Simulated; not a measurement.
# C4H11AlS (singlet): from a generated start to a stationary point

Where does this start of C4H11AlS (singlet) end when it is relaxed?

Program: an electronic-structure code, Gaussian basis. Level of theory: RKS PBE0/def2-SVP. These are calculated values, not measurements.

1 further run of the same task is left out (it didn't finish).

## (1) Starting geometry

17 atoms, charge 0, spin multiplicity 1.

Atoms are counted from 1 here; the program's logs count them from 0.

Bond lengths: C1–C2 1.547 Å, C1–H7 1.141 Å, C1–H8 1.120 Å, C1–H9 1.065 Å, C2–Al3 2.004 Å, C2–H10 1.131 Å, C2–H11 1.124 Å, Al3–S4 2.198 Å, Al3–C5 2.017 Å, S4–H12 1.358 Å, C5–C6 1.509 Å, C5–H13 1.146 Å, C5–H14 1.150 Å, C6–H15 1.107 Å, C6–H16 1.102 Å, C6–H17 1.126 Å. Angles: C2–C1–H7 106.1°, C2–C1–H8 109.8°, C2–C1–H9 107.7°, H7–C1–H8 107.5°, H7–C1–H9 110.2°, H8–C1–H9 115.2°, C1–C2–Al3 112.3°, C1–C2–H10 108.0°, C1–C2–H11 111.6°, Al3–C2–H10 109.2°, Al3–C2–H11 107.9°, H10–C2–H11 107.7°, C2–Al3–S4 122.3°, C2–Al3–C5 118.5°, S4–Al3–C5 119.0°, Al3–S4–H12 94.2°, Al3–C5–C6 113.0°, Al3–C5–H13 106.8° and more.

Coordinates:

```mol
C4H11AlS
  3D, bonds by distance, orders not assigned

 17 16  0  0  0  0  0  0  0  0999 V2000
   -0.6970   -2.2749   -0.6902 C   0  0
   -0.9887   -1.3276    0.4970 C   0  0
   -0.8784    0.6044   -0.0254 Al  0  0
   -2.1499    1.4704   -1.5949 S   0  0
    0.5634    1.7440    0.8052 C   0  0
    1.9536    1.2135    0.5534 C   0  0
   -1.4755   -2.0309   -1.4872 H   0  0
    0.3101   -2.0434   -1.1223 H   0  0
   -0.8244   -3.2746   -0.3455 H   0  0
   -0.2274   -1.5373    1.3065 H   0  0
   -2.0086   -1.5108    0.9320 H   0  0
   -1.3126    1.1188   -2.6052 H   0  0
    0.4302    2.8022    0.3869 H   0  0
    0.3553    1.8055    1.9350 H   0  0
    2.1490    1.1450   -0.5341 H   0  0
    2.0587    0.2112    1.0004 H   0  0
    2.7233    1.8839    1.0287 H   0  0
  1  2  8  0
  1  7  8  0
  1  8  8  0
  1  9  8  0
  2  3  8  0
  2 10  8  0
  2 11  8  0
  3  4  8  0
  3  5  8  0
  4 12  8  0
  5  6  8  0
  5 13  8  0
  5 14  8  0
  6 15  8  0
  6 16  8  0
  6 17  8  0
M  END
```

The start is a generated structure. Sticks and bond lists go by distance. 

## (2) The run

Contents of in.yaml:

```yaml
crystal:
  periodic: [false, false, false]
  atoms:
    - {symbol: C, position_ang: [-0.697000, -2.274900, -0.690200]}
    - {symbol: C, position_ang: [-0.988700, -1.327600, 0.497000]}
    - {symbol: Al, position_ang: [-0.878400, 0.604400, -0.025400]}
    - {symbol: S, position_ang: [-2.149900, 1.470400, -1.594900]}
    - {symbol: C, position_ang: [0.563400, 1.744000, 0.805200]}
    - {symbol: C, position_ang: [1.953600, 1.213500, 0.553400]}
    - {symbol: H, position_ang: [-1.475500, -2.030900, -1.487200]}
    - {symbol: H, position_ang: [0.310100, -2.043400, -1.122300]}
    - {symbol: H, position_ang: [-0.824400, -3.274600, -0.345500]}
    - {symbol: H, position_ang: [-0.227400, -1.537300, 1.306500]}
    - {symbol: H, position_ang: [-2.008600, -1.510800, 0.932000]}
    - {symbol: H, position_ang: [-1.312600, 1.118800, -2.605200]}
    - {symbol: H, position_ang: [0.430200, 2.802200, 0.386900]}
    - {symbol: H, position_ang: [0.355300, 1.805500, 1.935000]}
    - {symbol: H, position_ang: [2.149000, 1.145000, -0.534100]}
    - {symbol: H, position_ang: [2.058700, 0.211200, 1.000400]}
    - {symbol: H, position_ang: [2.723300, 1.883900, 1.028700]}
basis:
  gaussian: {orbitals: def2-SVP}
hamiltonian: {xc: pbe0}
relax: {f_tol: 0.01, max_steps: 150}
```

Launch:

```bash
> dft run in.yaml --threads 1 --pin off --events-out ev --progress --plain --max-ram 16896MiB --backend cuda --devices 0, --max-vram 18GiB
```

Output:

```text
Functional definition: PBE0
  name "PBE0"
  cite "Adamo & Barone, J. Chem. Phys. 110, 6158 (1999) doi:10.1063/1.478522"
  cite "Perdew, Burke & Ernzerhof, Phys. Rev. Lett. 77, 3865 (1996) doi:10.1103/PhysRevLett.77.3865"
  parent pbe
  parameter a = 0.25
  parameter kappa = 0.804
  parameter beta = 0.06672455060314922
  exchange = (1 - a)*pbe_x(kappa = kappa, mu = beta*pi^2/3) + a*exact_x
  correlation = pbe_c(beta = beta)
1608 factors; integrals over basis functions are off by at most 3.6e-4 eV
mean field evaluation 1: about -21728.5140 eV, gradient 6.7e1 eV
mean field evaluation 2: about -21721.6215 eV, gradient 8.2e1 eV
mean field evaluation 4: about -21740.0298 eV, gradient 2.4e0 eV
mean field evaluation 8: about -21740.0727 eV, gradient 1.5e-1 eV
mean field evaluation 16: about -21740.0727 eV, gradient 4.8e-5 eV
mean field -21740.07271687 eV, -798.9329363943 hartree, gradient 4.8e-5 eV, S^2 0.000000; 0 other end points of the search recorded, 0 dependent functions left out
the calculation of the forces begins
reference -21740.07274902 eV, -798.9329375758 hartree; 32, 32 occupied and 115, 115 virtual orbitals, 1608 factors
relax step   1: F+E_penalty+E_count = -21740.07271687 eV  Δ(F+E_penalty+E_count) = +0.000e0 eV  max|allowed force component| = 2.495e0 eV/Å  Δτ_max = 0.0000 Å  (27 SCF iters, accepted)
these checks for a lower state are left out or cut short: starts, cluster_reference, orbital_swaps, neighbouring_geometries, increment
1608 factors; integrals over basis functions are off by at most 3.7e-4 eV
mean field -21740.34436848 eV, -798.9429194069 hartree, gradient 1.5e-5 eV, S^2 0.000000; 0 other end points of the search recorded, 0 dependent functions left out
the calculation of the forces begins
reference -21740.34440093 eV, -798.9429205994 hartree; 32, 32 occupied and 115, 115 virtual orbitals, 1608 factors
relax step   2: F+E_penalty+E_count = -21740.34436848 eV  Δ(F+E_penalty+E_count) = -2.717e-1 eV  max|allowed force component| = 8.524e-1 eV/Å  Δτ_max = 0.1197 Å  (28 SCF iters, accepted)
these checks for a lower state are left out or cut short: starts, cluster_reference, orbital_swaps, neighbouring_geometries, increment
1608 factors; integrals over basis functions are off by at most 3.6e-4 eV
mean field -21740.37650920 eV, -798.9441005566 hartree, gradient 6.3e-6 eV, S^2 0.000000; 0 other end points of the search recorded, 0 dependent functions left out
the calculation of the forces begins
reference -21740.37654165 eV, -798.9441017490 hartree; 32, 32 occupied and 115, 115 virtual orbitals, 1608 factors
relax step   3: F+E_penalty+E_count = -21740.37650920 eV  Δ(F+E_penalty+E_count) = -3.214e-2 eV  max|allowed force component| = 1.240e-1 eV/Å  Δτ_max = 0.0639 Å  (28 SCF iters, accepted)
[... from here on, the SCF cycles and remarks between the steps are left out ...]
relax step   4: F+E_penalty+E_count = -21740.38256572 eV  Δ(F+E_penalty+E_count) = -6.057e-3 eV  max|allowed force component| = 6.802e-2 eV/Å  Δτ_max = 0.0618 Å  (28 SCF iters, accepted)
relax step   5: F+E_penalty+E_count = -21740.39817798 eV  Δ(F+E_penalty+E_count) = -1.561e-2 eV  max|allowed force component| = 3.799e-1 eV/Å  Δτ_max = 0.1961 Å  (28 SCF iters, accepted)
relax step   6: F+E_penalty+E_count = -21740.42259579 eV  Δ(F+E_penalty+E_count) = -2.442e-2 eV  max|allowed force component| = 6.816e-1 eV/Å  Δτ_max = 0.1959 Å  (28 SCF iters, accepted)
relax step   7: F+E_penalty+E_count = -21740.49833654 eV  Δ(F+E_penalty+E_count) = -7.574e-2 eV  max|allowed force component| = 4.004e-1 eV/Å  Δτ_max = 0.2000 Å  (28 SCF iters, accepted)
relax step   8: F+E_penalty+E_count = -21740.56354753 eV  Δ(F+E_penalty+E_count) = -6.521e-2 eV  max|allowed force component| = 5.135e-1 eV/Å  Δτ_max = 0.1999 Å  (28 SCF iters, accepted)
relax step   9: F+E_penalty+E_count = -21740.62684963 eV  Δ(F+E_penalty+E_count) = -6.330e-2 eV  max|allowed force component| = 2.956e-1 eV/Å  Δτ_max = 0.2000 Å  (27 SCF iters, accepted)
relax step  10: F+E_penalty+E_count = -21740.64662965 eV  Δ(F+E_penalty+E_count) = -1.978e-2 eV  max|allowed force component| = 2.042e-1 eV/Å  Δτ_max = 0.2000 Å  (27 SCF iters, accepted)
relax step  11: F+E_penalty+E_count = -21740.65198799 eV  Δ(F+E_penalty+E_count) = -5.358e-3 eV  max|allowed force component| = 1.504e-1 eV/Å  Δτ_max = 0.0784 Å  (25 SCF iters, accepted)
relax step  12: F+E_penalty+E_count = -21740.66041723 eV  Δ(F+E_penalty+E_count) = -8.429e-3 eV  max|allowed force component| = 1.131e-1 eV/Å  Δτ_max = 0.0951 Å  (28 SCF iters, accepted)
relax step  13: F+E_penalty+E_count = -21740.66390912 eV  Δ(F+E_penalty+E_count) = -3.492e-3 eV  max|allowed force component| = 1.052e-1 eV/Å  Δτ_max = 0.0701 Å  (25 SCF iters, accepted)
relax step  14: F+E_penalty+E_count = -21740.66684004 eV  Δ(F+E_penalty+E_count) = -2.931e-3 eV  max|allowed force component| = 1.026e-1 eV/Å  Δτ_max = 0.0823 Å  (24 SCF iters, accepted)
relax step  15: F+E_penalty+E_count = -21740.66919545 eV  Δ(F+E_penalty+E_count) = -2.355e-3 eV  max|allowed force component| = 7.683e-2 eV/Å  Δτ_max = 0.0644 Å  (24 SCF iters, accepted)
relax step  16: F+E_penalty+E_count = -21740.67129785 eV  Δ(F+E_penalty+E_count) = -2.102e-3 eV  max|allowed force component| = 8.061e-2 eV/Å  Δτ_max = 0.0830 Å  (23 SCF iters, accepted)
relax step  17: F+E_penalty+E_count = -21740.67299457 eV  Δ(F+E_penalty+E_count) = -1.697e-3 eV  max|allowed force component| = 1.363e-1 eV/Å  Δτ_max = 0.0887 Å  (24 SCF iters, accepted)
relax step  18: F+E_penalty+E_count = -21740.67506958 eV  Δ(F+E_penalty+E_count) = -2.075e-3 eV  max|allowed force component| = 1.244e-1 eV/Å  Δτ_max = 0.0577 Å  (23 SCF iters, accepted)
relax step  19: F+E_penalty+E_count = -21740.67652638 eV  Δ(F+E_penalty+E_count) = -1.457e-3 eV  max|allowed force component| = 1.980e-1 eV/Å  Δτ_max = 0.1412 Å  (27 SCF iters, accepted)
relax step  20: F+E_penalty+E_count = -21740.67953540 eV  Δ(F+E_penalty+E_count) = -3.009e-3 eV  max|allowed force component| = 1.331e-1 eV/Å  Δτ_max = 0.0338 Å  (24 SCF iters, accepted)
relax step  21: F+E_penalty+E_count = -21740.68193207 eV  Δ(F+E_penalty+E_count) = -2.397e-3 eV  max|allowed force component| = 3.687e-2 eV/Å  Δτ_max = 0.0485 Å  (24 SCF iters, accepted)
relax step  22: F+E_penalty+E_count = -21740.68362612 eV  Δ(F+E_penalty+E_count) = -1.694e-3 eV  max|allowed force component| = 3.262e-2 eV/Å  Δτ_max = 0.0918 Å  (23 SCF iters, accepted)
relax step  23: F+E_penalty+E_count = -21740.68359404 eV  Δ(F+E_penalty+E_count) = +3.208e-5 eV  max|allowed force component| = 1.576e-1 eV/Å  Δτ_max = 0.1170 Å  (23 SCF iters, rejected (line search))
relax step  24: F+E_penalty+E_count = -21740.68480812 eV  Δ(F+E_penalty+E_count) = -1.182e-3 eV  max|allowed force component| = 2.012e-2 eV/Å  Δτ_max = 0.0571 Å  (23 SCF iters, accepted)
relax step  25: F+E_penalty+E_count = -21740.68575313 eV  Δ(F+E_penalty+E_count) = -9.450e-4 eV  max|allowed force component| = 7.804e-2 eV/Å  Δτ_max = 0.0982 Å  (23 SCF iters, accepted)
relax step  26: F+E_penalty+E_count = -21740.68647088 eV  Δ(F+E_penalty+E_count) = -7.177e-4 eV  max|allowed force component| = 5.497e-2 eV/Å  Δτ_max = 0.0268 Å  (25 SCF iters, accepted)
relax step  27: F+E_penalty+E_count = -21740.68762198 eV  Δ(F+E_penalty+E_count) = -1.151e-3 eV  max|allowed force component| = 7.191e-2 eV/Å  Δτ_max = 0.1250 Å  (27 SCF iters, accepted)
relax step  28: F+E_penalty+E_count = -21740.68800144 eV  Δ(F+E_penalty+E_count) = -3.795e-4 eV  max|allowed force component| = 1.028e-1 eV/Å  Δτ_max = 0.0764 Å  (27 SCF iters, accepted)
relax step  29: F+E_penalty+E_count = -21740.68976863 eV  Δ(F+E_penalty+E_count) = -1.767e-3 eV  max|allowed force component| = 5.047e-2 eV/Å  Δτ_max = 0.0122 Å  (23 SCF iters, accepted)
relax step  30: F+E_penalty+E_count = -21740.69074120 eV  Δ(F+E_penalty+E_count) = -9.726e-4 eV  max|allowed force component| = 2.519e-2 eV/Å  Δτ_max = 0.0348 Å  (28 SCF iters, accepted)
relax step  31: F+E_penalty+E_count = -21740.69216238 eV  Δ(F+E_penalty+E_count) = -1.421e-3 eV  max|allowed force component| = 5.445e-2 eV/Å  Δτ_max = 0.1158 Å  (28 SCF iters, accepted)
relax step  32: F+E_penalty+E_count = -21740.69214169 eV  Δ(F+E_penalty+E_count) = +2.069e-5 eV  max|allowed force component| = 1.202e-1 eV/Å  Δτ_max = 0.0968 Å  (27 SCF iters, rejected (line search))
relax step  33: F+E_penalty+E_count = -21740.69332821 eV  Δ(F+E_penalty+E_count) = -1.166e-3 eV  max|allowed force component| = 3.265e-2 eV/Å  Δτ_max = 0.0477 Å  (27 SCF iters, accepted)
relax step  34: F+E_penalty+E_count = -21740.69393291 eV  Δ(F+E_penalty+E_count) = -6.047e-4 eV  max|allowed force component| = 7.496e-2 eV/Å  Δτ_max = 0.0926 Å  (27 SCF iters, accepted)
relax step  35: F+E_penalty+E_count = -21740.69456179 eV  Δ(F+E_penalty+E_count) = -6.289e-4 eV  max|allowed force component| = 3.535e-2 eV/Å  Δτ_max = 0.0090 Å  (22 SCF iters, accepted)
relax step  36: F+E_penalty+E_count = -21740.69456182 eV  Δ(F+E_penalty+E_count) = -3.008e-8 eV  max|allowed force component| = 3.536e-2 eV/Å  Δτ_max = 0.0001 Å  (16 SCF iters, accepted)
relax step  37: F+E_penalty+E_count = -21740.69515555 eV  Δ(F+E_penalty+E_count) = -5.937e-4 eV  max|allowed force component| = 2.310e-2 eV/Å  Δτ_max = 0.0512 Å  (26 SCF iters, accepted)
relax step  38: F+E_penalty+E_count = -21740.69443032 eV  Δ(F+E_penalty+E_count) = +7.252e-4 eV  max|allowed force component| = 1.067e-1 eV/Å  Δτ_max = 0.1307 Å  (26 SCF iters, rejected (line search))
relax step  39: F+E_penalty+E_count = -21740.69568160 eV  Δ(F+E_penalty+E_count) = -5.260e-4 eV  max|allowed force component| = 1.886e-2 eV/Å  Δτ_max = 0.0645 Å  (26 SCF iters, accepted)
relax step  40: F+E_penalty+E_count = -21740.69524729 eV  Δ(F+E_penalty+E_count) = +4.343e-4 eV  max|allowed force component| = 8.315e-2 eV/Å  Δτ_max = 0.0995 Å  (28 SCF iters, rejected (line search))
relax step  41: F+E_penalty+E_count = -21740.69599470 eV  Δ(F+E_penalty+E_count) = -3.131e-4 eV  max|allowed force component| = 2.457e-2 eV/Å  Δτ_max = 0.0493 Å  (26 SCF iters, accepted)
relax step  42: F+E_penalty+E_count = -21740.69611473 eV  Δ(F+E_penalty+E_count) = -1.200e-4 eV  max|allowed force component| = 2.772e-2 eV/Å  Δτ_max = 0.0493 Å  (26 SCF iters, accepted)
relax step  43: F+E_penalty+E_count = -21740.69624286 eV  Δ(F+E_penalty+E_count) = -1.281e-4 eV  max|allowed force component| = 2.786e-2 eV/Å  Δτ_max = 0.0354 Å  (26 SCF iters, accepted)
relax step  44: F+E_penalty+E_count = -21740.69633657 eV  Δ(F+E_penalty+E_count) = -9.370e-5 eV  max|allowed force component| = 1.365e-2 eV/Å  Δτ_max = 0.0018 Å  (20 SCF iters, accepted)
relax step  45: F+E_penalty+E_count = -21740.69633826 eV  Δ(F+E_penalty+E_count) = -1.691e-6 eV  max|allowed force component| = 1.361e-2 eV/Å  Δτ_max = 0.0011 Å  (20 SCF iters, accepted)
relax step  46: F+E_penalty+E_count = -21740.69642535 eV  Δ(F+E_penalty+E_count) = -8.709e-5 eV  max|allowed force component| = 1.018e-2 eV/Å  Δτ_max = 0.0196 Å  (28 SCF iters, accepted)
relax step  47: F+E_penalty+E_count = -21740.69650794 eV  Δ(F+E_penalty+E_count) = -8.259e-5 eV  max|allowed force component| = 9.365e-3 eV/Å  Δτ_max = 0.0440 Å  (27 SCF iters, accepted)
relax step  48: F+E_penalty+E_count = -21740.69637277 eV  Δ(F+E_penalty+E_count) = +1.352e-4 eV  max|allowed force component| = 4.205e-2 eV/Å  Δτ_max = 0.0764 Å  (26 SCF iters, rejected (line search))
relax step  49: F+E_penalty+E_count = -21740.69658123 eV  Δ(F+E_penalty+E_count) = -7.329e-5 eV  max|allowed force component| = 7.901e-3 eV/Å  Δτ_max = 0.0355 Å  (27 SCF iters, accepted)
relax step  50: F+E_penalty+E_count = -21740.69657297 eV  Δ(F+E_penalty+E_count) = +8.260e-6 eV  max|allowed force component| = 2.191e-2 eV/Å  Δτ_max = 0.0502 Å  (27 SCF iters, rejected (line search))
relax step  51: F+E_penalty+E_count = -21740.69661476 eV  Δ(F+E_penalty+E_count) = -3.353e-5 eV  max|allowed force component| = 4.761e-3 eV/Å  Δτ_max = 0.0242 Å  (27 SCF iters, accepted)
relax step  52: F+E_penalty+E_count = -21740.69662144 eV  Δ(F+E_penalty+E_count) = -6.676e-6 eV  max|allowed force component| = 1.353e-2 eV/Å  Δτ_max = 0.0488 Å  (27 SCF iters, accepted)
these checks for a lower state are left out or cut short: starts, cluster_reference, orbital_swaps, neighbouring_geometries, increment
1608 factors; integrals over basis functions are off by at most 6.5e-4 eV
mean field -21740.69663602 eV, -798.9558650004 hartree, gradient 2.1e-5 eV, S^2 0.000000; 0 other end points of the search recorded, 0 dependent functions left out
the calculation of the forces begins
reference -21740.69666849 eV, -798.9558661936 hartree; 32, 32 occupied and 115, 115 virtual orbitals, 1608 factors
relax step  53: F+E_penalty+E_count = -21740.69663602 eV  Δ(F+E_penalty+E_count) = -1.459e-5 eV  max|allowed force component| = 6.457e-3 eV/Å  Δτ_max = 0.0091 Å  (21 SCF iters, accepted)
1608 factors; integrals over basis functions are off by at most 6.5e-4 eV
mean field evaluation 352: about -21740.6966 eV, gradient 3.7e-2 eV
mean field -21740.69663602 eV, -798.9558650004 hartree, gradient 2.1e-5 eV, S^2 0.000000; 1 other end points of the search recorded, 0 dependent functions left out
the calculation of the forces begins
reference -21740.69666849 eV, -798.9558661936 hartree; 32, 32 occupied and 115, 115 virtual orbitals, 1608 factors
Total energy: -21740.69666849 eV, -798.9558661936 hartree
Atom 0 at    -1.219618    -2.289548    -0.807045 Å, force    -0.000096    -0.000171    -0.000159 eV/Å
Atom 1 at    -0.282737    -1.356720    -0.042261 Å, force    -0.000678    -0.000196    -0.001322 eV/Å
Atom 2 at    -0.414570     0.578530    -0.375630 Å, force     0.000496     0.006044     0.001454 eV/Å
Atom 3 at    -1.880693     1.341482    -1.831964 Å, force     0.002813    -0.004884     0.003017 eV/Å
Atom 4 at     0.683218     1.932705     0.531933 Å, force     0.003557     0.004624     0.004011 eV/Å
Atom 5 at     1.884966     1.418532     1.327413 Å, force    -0.002098    -0.004310    -0.002207 eV/Å
Atom 6 at    -2.279493    -2.065959    -0.601780 Å, force     0.001637    -0.000574    -0.000448 eV/Å
Atom 7 at    -1.081076    -2.206864    -1.897631 Å, force    -0.000333    -0.000356     0.001553 eV/Å
Atom 8 at    -1.061758    -3.349201    -0.545752 Å, force    -0.000473     0.000595    -0.000561 eV/Å
Atom 9 at     0.772823    -1.635416    -0.227344 Å, force    -0.001735     0.000747     0.000362 eV/Å
Atom 10 at    -0.407875    -1.496202     1.049124 Å, force     0.000087     0.000865    -0.001963 eV/Å
Atom 11 at    -2.373978     0.120621    -2.136909 Å, force    -0.002883    -0.000386    -0.002546 eV/Å
Atom 12 at     1.006590     2.672698    -0.223543 Å, force    -0.002464    -0.005691     0.005663 eV/Å
Atom 13 at     0.004200     2.502774     1.195436 Å, force     0.005604    -0.004655    -0.005572 eV/Å
Atom 14 at     2.611830     0.894991     0.684506 Å, force    -0.005992     0.004143     0.005608 eV/Å
Atom 15 at     1.586202     0.703860     2.112119 Å, force     0.002518     0.006083    -0.006457 eV/Å
Atom 16 at     2.433070     2.233117     1.829628 Å, force     0.000040    -0.001878    -0.000433 eV/Å
Dipole moment:     0.158960    -0.269229     0.186451 e Å
```

Wall time 3.1 min (1 × NVIDIA H100 80GB HBM3 with 1 thread of AMD EPYC 7R13 (Zen 3), shared host); peak host memory 0.92 GiB.

The steps of the relaxation: (not every step is listed)

```csv
step,energy from step 1 (eV),largest force component (eV/Å)
1,0.0000,2.4951
2,-0.2717,0.8524
3,-0.3038,0.1240
4,-0.3098,0.0680
5,-0.3255,0.3799
6,-0.3499,0.6816
7,-0.4256,0.4004
8,-0.4908,0.5135
9,-0.5541,0.2956
12,-0.5877,0.1131
15,-0.5965,0.0768
18,-0.6024,0.1244
21,-0.6092,0.0369
24,-0.6121,0.0201
27,-0.6149,0.0719
30,-0.6180,0.0252
33,-0.6206,0.0327
36,-0.6218,0.0354
39,-0.6230,0.0189
42,-0.6234,0.0277
45,-0.6236,0.0136
48,-0.6237,0.0420
49,-0.6239,0.0079
50,-0.6239,0.0219
51,-0.6239,0.0048
52,-0.6239,0.0135
53,-0.6239,0.0065
```

The force was under the threshold of 0.01 eV/Å already at step 47, but the program went on to step 53.

Distances of close pairs at the start and the end, largest changes first:

```csv
bond,before (Å),after (Å),change (Å)
Al3–C5,2.017,1.965,-0.051
C5–H14,1.150,1.107,-0.043
C5–H13,1.146,1.106,-0.040
C1–H7,1.141,1.102,-0.038
C1–H9,1.065,1.103,+0.038
C2–Al3,2.004,1.968,-0.036
C2–H10,1.131,1.107,-0.024
C6–H17,1.126,1.103,-0.023
```

Mulliken charges at the end point, from the report:

C1 -0.08; C2 -0.43; Al3 0.74; S4 -0.35; C5 -0.43; C6 -0.07; H7 0.04; H8 0.04; H9 0.04; H10 0.07; H11 0.07; H12 0.10; H13 0.07; H14 0.07; H15 0.04; H16 0.04; H17 0.04

At the end: Bond lengths: C1–C2 1.527 Å, C1–H7 1.102 Å, C1–H8 1.102 Å, C1–H9 1.103 Å, C2–Al3 1.968 Å, C2–H10 1.107 Å, C2–H11 1.107 Å, Al3–S4 2.203 Å, Al3–C5 1.965 Å, S4–H12 1.352 Å, C5–C6 1.530 Å, C5–H13 1.106 Å, C5–H14 1.107 Å, C6–H15 1.103 Å, C6–H16 1.103 Å, C6–H17 1.103 Å. Angles: C2–C1–H7 111.9°, C2–C1–H8 111.9°, C2–C1–H9 112.4°, H7–C1–H8 106.8°, H7–C1–H9 106.8°, H8–C1–H9 106.8°, C1–C2–Al3 118.3°, C1–C2–H10 110.3°, C1–C2–H11 110.3°, Al3–C2–H10 106.4°, Al3–C2–H11 106.5°, H10–C2–H11 103.9°, C2–Al3–S4 119.8°, C2–Al3–C5 124.2°, S4–Al3–C5 116.0°, Al3–S4–H12 94.5°, Al3–C5–C6 116.6°, Al3–C5–H13 108.0° and more.

## (3) Outcome

| quantity | value |
| --- | --- |
| steps | 53 |
| energy gained | 0.624 eV |
| shift from the start (rms) | 1.107 Å |
| total energy | -21740.6967 eV |
| dipole moment | 1.75 D |

What this shows: The bonds of the start are those of the end. Al3–C5 went from 2.017 to 1.965 Å. No vibrations were run, so this is a stationary point, not a proven minimum, and this spin need not be the ground state's.
